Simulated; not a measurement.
**TlPd3: response to strain**

TlPd3 is deformed so: zz strain of +2 %. What stress and forces result, by LAPW, PAW and all-electron datasets made for the crystal?

Program: an electronic-structure code. Level of theory: DFT PBEsol, scalar-relativistic. These are calculated values, not measurements.

### Step 1. The structure to begin with

The structure is tetragonal, space group I4/mmm (No. 139). Conventional cell: a = 4.146 Å, b = 4.146 Å, c = 7.497 Å, α = 90.00°, β = 90.00°, γ = 90.00°. Around Tl (site symmetry 4/mmm) lie 12 Pd at 2.79 to 2.93 Å. Pd (site symmetry -4m2) is surrounded by 4 Tl at 2.79 Å and 8 Pd at 2.79 to 2.93 Å. Pd (site symmetry 4/mmm) is surrounded by 8 Pd at 2.79 Å and 4 Tl at 2.93 Å.

As a file:

```cif
data_structure
_symmetry_space_group_name_H-M 'I4/mmm'
_symmetry_Int_Tables_number 139
_cell_length_a 4.1460
_cell_length_b 4.1460
_cell_length_c 7.4970
_cell_angle_alpha 90.000
_cell_angle_beta 90.000
_cell_angle_gamma 90.000
_cell_volume 128.87
loop_
_atom_site_label
_atom_site_type_symbol
_atom_site_symmetry_multiplicity
_atom_site_Wyckoff_symbol
_atom_site_fract_x
_atom_site_fract_y
_atom_site_fract_z
_atom_site_occupancy
Tl1 Tl 2 a 0.00000 0.00000 0.00000 1
Pd1 Pd 4 d 0.00000 0.50000 0.25000 1
Pd2 Pd 2 b 0.50000 0.50000 0.00000 1
```

The file gives the conventional cell by its symmetry; the runs use the cell typed in the input.

Atoms are numbered in the order of the input: Tl1, Pd2, Pd3, Pd4.

### Step 2. The deformed structure

Space group I4/mmm before, I4/mmm after.

### Step 3. LAPW, all electrons

input.yaml reads:

```yaml
crystal:
  lattice:
    - [-2.073, 2.073, 3.82347]
    - [2.073, -2.073, 3.82347]
    - [2.073, 2.073, -3.82347]
  atoms:
    - { symbol: Tl, position: [0.0, 0.0, 0.0] }
    - { symbol: Pd, position: [0.75, 0.25, 0.5] }
    - { symbol: Pd, position: [0.25, 0.75, 0.5] }
    - { symbol: Pd, position: [0.5, 0.5, 0.0] }
kpoints:
  mp_grid: { grid: [12, 12, 12] }
  band_path:
    path:
      - [0.0, 0.0, 0.0]
      - [0.0, 0.0, 0.5]
      - [0.25, 0.25, 0.25]
      - [0.0, 0.5, 0.0]
      - [0.0, 0.0, 0.0]
      - [0.5, 0.5, -0.5]
      - [0.3234891525, 0.6765108475, -0.3234891525]
      - [-0.3234891525, 0.3234891525, 0.3234891525]
      - [0.0, 0.0, 0.0]
    npoints: 5
scf:
  occupations: { method: fermi_dirac, width: 0.08 }
hamiltonian:
  xc: pbesol
  pseudopotentials: { kind: all_electron, lapw: { basis_error: 0.001 } }
output:
  forces: true
  stress: true
  eigenvalues: true
```

Launch:

```bash
$ dft run input.yaml --threads 1 --pin off --max-ram 4096MiB --backend cpu --events-out ev --progress --plain --runs-dir out
```

Standard output (excerpt; [...] marks lines left out):

```text
LAPW: plane waves up to 8.225 Å⁻¹, error target 1.0e-3 eV per atom; small_component_spin mean_spin; Pd in spheres of 1.397 Å, 28 of its electrons in bands, Dirac shells []; Tl in spheres of 1.423 Å, 45 of its electrons in bands, Dirac shells []
[...]
Pseudopotentials: kind: all_electron
Pseudopotential: Tl, LAPW, valence charge 45, Koelling and Harmon's equation, gaussian nucleus
Pseudopotential: Pd, LAPW, valence charge 28, Koelling and Harmon's equation, gaussian nucleus
Functional definition: PBEsol
[...]
Crystal: 4 atoms, lattice volume = 65.723 Å³
Basis set: ecut = 257.73147985555374 eV, 639 PW (Γ), FFT grids on a1+a3, a2+a3, a3, exchange–correlation at level 2
Bands: 78, of which v1, the nominal top of the filled ones, is band 65 counted from 1 (64 counted from 0)
Symmetry: 16 space group operations
Space group: I4/mmm (ITA 139), of the structure as read, at distance tolerance 4.0e-5 Å
k-points: 163 of 1728
[...]
SCF iter   1: F=—  HF=-962353.770067 eV  |F-HF|=—  |Δ(HF+E_count)|=         —  Δρ=5.31e-2  dr2=2.04e0  ethr=1.58e-3  ⟨swp⟩=2.0  Hψ=77439  notcnv=0
[...]
the basis was enlarged: its passes take 412.2 KiB over the memory plan, 1 of 1 planned eigensolver slots
[...]
SCF iter  15: F=-962350.178237 eV  HF=-962350.178237 eV  |F-HF|=1.16e-9  |Δ(HF+E_count)|=   3.03e-8  Δρ=1.51e-6  dr2=1.68e-9  ethr=3.74e-11  ⟨swp⟩=2.0  Hψ=36706  notcnv=0
[...]
NSCF: frozen V_eff on 41 k-points
SCF converged after 15 iterations
Free energy (F): -962350.178237 eV
[...]
E sigma→0 (E₀):  -962350.159512 eV
Entropy (-TS):   -0.037452 eV (-9.363 meV/atom)
Fermi energy:    21.316846 eV
[...]
--- Forces (eV/Å), atoms counted from 1 ---
  atom   1  Tl     0.00000000    -0.00000000     0.00000000
  atom   2  Pd    -0.00000000     0.00000000     0.00000000
  atom   3  Pd    -0.00000000     0.00000000     0.00000000
  atom   4  Pd     0.00000000    -0.00000000     0.00000000
[...]
--- Stress (GPa, compression-positive) ---
       -3.034297       0.000000      -0.000000
        0.000000      -3.034297      -0.000000
       -0.000000      -0.000000      -3.499940
  P = ⅓ Tr σ = -3.1895 GPa (-31.895 kbar)
--- Band table (eV; the first three rows and the last of 163) ---
[...]
```

Run time: 6.9 min. Hardware: 1 thread of Arm Neoverse V1, shared host; peak memory 1.8 GiB.

In short: pressure -3.19 GPa; no gap.

### Step 4. Frozen-core PAW

input.yaml reads:

```yaml
crystal:
  lattice:
    - [-2.073, 2.073, 3.82347]
    - [2.073, -2.073, 3.82347]
    - [2.073, 2.073, -3.82347]
  atoms:
    - { symbol: Tl, position: [0.0, 0.0, 0.0] }
    - { symbol: Pd, position: [0.75, 0.25, 0.5] }
    - { symbol: Pd, position: [0.25, 0.75, 0.5] }
    - { symbol: Pd, position: [0.5, 0.5, 0.0] }
kpoints:
  mp_grid: { grid: [12, 12, 12] }
scf:
  occupations: { method: fermi_dirac, width: 0.08 }
hamiltonian:
  xc: pbesol
  pseudopotentials: { kind: paw }
output:
  forces: true
  stress: true
  eigenvalues: true
  efg: { contact_densities: true }
```

Launch:

```bash
$ dft run input.yaml --threads 1 --pin off --max-ram 4096MiB --backend cpu --events-out ev --progress --plain --runs-dir out
```

Standard output (excerpt; [...] marks lines left out):

```text
Pd, Tl: output.efg is read without spin–orbit coupling, which moves field gradients at and beside such atoms by some per cent and up to a factor of two; PAW files take it under magnetization.noncollinear and magnetization.spin_orbit
[...]
Pseudopotentials: kind: paw
Pseudopotential: Tl, paw, valence charge 13, recommended cutoff 420 eV (normal)
Pseudopotential: Pd, paw, valence charge 18, recommended cutoff 420 eV (normal)
[... 1 set-up line as earlier in the session ...]
[...]
Crystal: 4 atoms, lattice volume = 65.723 Å³
Basis set: ecut = 420 eV, 1257 PW (Γ), exchange–correlation on 72×72×72 points (8 copies of the dense FFT grid, shifted against one another)
Bands: 41, of which v1, the nominal top of the filled ones, is band 34 counted from 1 (33 counted from 0)
[... 2 set-up lines as earlier in the session ...]
[...]
--- Stress (GPa, compression-positive) ---
       -3.016354       0.000000      -0.000000
        0.000000      -3.016354      -0.000000
        0.000000       0.000000      -3.488891
  P = ⅓ Tr σ = -3.1739 GPa (-31.739 kbar)
--- PAW observables at the nuclei: V_zz in 10²¹ V/m², potentials from the cell's mean, atoms counted from 1 ---
  atom   1  Tl V_zz =    -2.971928   η = 0.0000   by run symmetry: allowed
            electrostatic potential = -17141.755025 V   contact ρ = 15264020.511070 e/Å³
  atom   2  Pd V_zz =    +3.149630   η = 0.0000   by run symmetry: allowed
            electrostatic potential = -7255.620724 V   contact ρ = 864328.209515 e/Å³
  atom   3  Pd V_zz =    +3.149630   η = 0.0000   by run symmetry: allowed
            electrostatic potential = -7255.620724 V   contact ρ = 864328.209515 e/Å³
  atom   4  Pd V_zz =    -3.661261   η = 0.0000   by run symmetry: allowed
            electrostatic potential = -7255.797101 V   contact ρ = 864331.845467 e/Å³
--- Band table (eV; the first three rows and the last of 163) ---
[...]
```

Run time: 25 s. Hardware: 1 thread of Arm Neoverse V1, shared host; peak memory 0.6 GiB.

Result: pressure -3.17 GPa; no gap; Vzz Tl1 -2.97 (η = 0.00), Pd2 3.15 (η = 0.00), Pd4 -3.66 (η = 0.00) (10²¹ V/m²).

### Step 5. All-electron PAW on datasets made for the crystal

input.yaml: that of step 4 with these lines changed.

```diff
@@ -16,3 +16,3 @@
   xc: pbesol
-  pseudopotentials: { kind: paw }
+  pseudopotentials: { kind: all_electron, datasets: crystal }
 output:
```

Launch:

```bash
$ dft run input.yaml --threads 1 --pin off --max-ram 4096MiB --backend cpu --events-out ev --progress --plain --runs-dir out
```

Standard output (excerpt; [...] marks lines left out):

```text
[...]
band count auto-derived: 28 (N_el = 43.0; filled up to band 22; 26 by the electrons, moments and atoms)
Pd, Tl: output.efg is read without spin–orbit coupling, which moves field gradients at and beside such atoms by some per cent and up to a factor of two; PAW files take it under magnetization.noncollinear and magnetization.spin_orbit
[...]
[... 1 set-up line as earlier in the session ...]
Pseudopotential: Tl, paw, valence charge 21, recommended cutoff 280 eV (normal), Koelling and Harmon's equation, gaussian nucleus
Pseudopotential: Pd, paw, valence charge 18, recommended cutoff 280 eV (normal), Koelling and Harmon's equation, gaussian nucleus
[... 1 set-up line as earlier in the session ...]
[...]
Crystal: 4 atoms, lattice volume = 65.723 Å³
Basis set: ecut = 280 eV, 711 PW (Γ), exchange–correlation on 54×54×54 points (8 copies of the dense FFT grid, shifted against one another)
[...]
        0.000000      -3.033010      -0.000000
       -0.000000      -0.000000      -3.497605
  P = ⅓ Tr σ = -3.1879 GPa (-31.879 kbar)
  It holds what live shells' own plane waves past their cutoff add
--- PAW observables at the nuclei: V_zz in 10²¹ V/m², potentials from the cell's mean, atoms counted from 1 ---
  atom   1  Tl V_zz =    -2.871791   η = 0.0000   by run symmetry: allowed
            electrostatic potential = -17138.762238 V   contact ρ = 15253803.302646 e/Å³
  atom   2  Pd V_zz =    +3.150013   η = 0.0000   by run symmetry: allowed
            electrostatic potential = -7253.778213 V   contact ρ = 864330.227563 e/Å³
  atom   3  Pd V_zz =    +3.150013   η = 0.0000   by run symmetry: allowed
            electrostatic potential = -7253.778213 V   contact ρ = 864330.227563 e/Å³
  atom   4  Pd V_zz =    -3.687684   η = 0.0000   by run symmetry: allowed
            electrostatic potential = -7253.950208 V   contact ρ = 864333.891509 e/Å³
--- Band table (eV; the first three rows and the last of 163) ---
[... band rows left out ...]
[...]
```

Run time: 59 s. Hardware: 1 thread of Arm Neoverse V1, shared host; peak memory 1.1 GiB.

Result: pressure -3.19 GPa; no gap; Vzz Tl1 -2.87 (η = 0.00), Pd2 3.15 (η = 0.00), Pd4 -3.69 (η = 0.00) (10²¹ V/m²).

### Step 6. Stress and forces compared

Stress (GPa, compression positive):

| method | xx | yy | zz | yz | xz | xy |
| --- | --- | --- | --- | --- | --- | --- |
| LAPW | -3.03 | -3.03 | -3.50 | 0.00 | 0.00 | 0.00 |
| PAW | -3.02 | -3.02 | -3.49 | 0.00 | 0.00 | 0.00 |
| crystal datasets | -3.03 | -3.03 | -3.50 | 0.00 | 0.00 | 0.00 |

| method | pressure (GPa) | Vzz Tl1 (10²¹ V/m²) | Vzz Pd2 (10²¹ V/m²) | Vzz Pd4 (10²¹ V/m²) | SCF cycles, all passes |
| --- | --- | --- | --- | --- | --- |
| LAPW | -3.19 | – | – | – | 15 |
| PAW | -3.17 | -2.97 | 3.15 | -3.66 | 6 |
| crystal datasets | -3.19 | -2.87 | 3.15 | -3.69 | 11 |

### Step 7. Summary of results

```
                                 quantity                                              value
                                 pressure  LAPW -3.19, PAW -3.17, crystal datasets -3.19 GPa
largest shear or deviatoric stress (LAPW)                                           0.31 GPa
```

What this shows: The largest part of the stress beyond the pressure is 0.31 GPa in size, in the zz component; the atoms are carried along and not relaxed. No run of the undeformed cell stands beside it, so the pressure holds what the given cell had before the change. PAW: stress within 0.02 GPa of LAPW. Crystal datasets: stress within 0.01 GPa of LAPW. Spin-orbit coupling is left out, though the cell holds Tl; in elements this heavy it can shift bands and gaps by tenths of an eV.
